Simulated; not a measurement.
Input of a run:

input.yaml

```yaml
crystal:
  lattice:
    - [3.936886, 0.0, 0.0]
    - [0.0, 3.936886, 0.0]
    - [0.0, 0.0, 3.936886]
  atoms:
    - { symbol: Sn, position: [0.0, 0.0, 0.0] }
    - { symbol: Cr, position: [0.5, 0.5, 0.0], spin: 1.5 }
    - { symbol: Cr, position: [0.0, 0.5, 0.5], spin: 1.5 }
    - { symbol: Cr, position: [0.5, 0.0, 0.5], spin: 1.5 }
    - { symbol: "N", position: [0.5, 0.5, 0.5] }
hamiltonian:
  xc: pbesol
  pseudopotentials: { kind: paw }
magnetization:
  spin_polarized: true
  initial_magnetization: 4.5
  spin_locking: { lock_magnetization: hard }
kpoints:
  mp_grid: { grid: [6, 6, 6] }
scf:
  occupations: { method: fermi_dirac, width: 0.05 }
  lower_state_search: "off"
output:
  forces: true
  stress: true
  eigenvalues: true
```

Potentials or basis: built-in PAW.

The run is started by

```bash
$ dft run input.yaml --threads 2 --pin off --max-ram 5632MiB --backend cpu --events-out ev --progress --plain --runs-dir out
```

Problem. Predict the pressure.

Solution. -4.3 GPa.

Caveat: the total moment is fixed, so each spin has its own Fermi level; the PAW data sets come from PBE, with cores solved anew for the run's functional, which leaves a small shift of forces and pressure; the thresholds are loose for stress.

Timing: the PBEsol single point behind this (5 atoms in its input) took 3.9 s on 2 threads of Arm Neoverse V2, with a peak memory of 0.4 GiB. The host was shared, so the time is rough. The program was a development build.
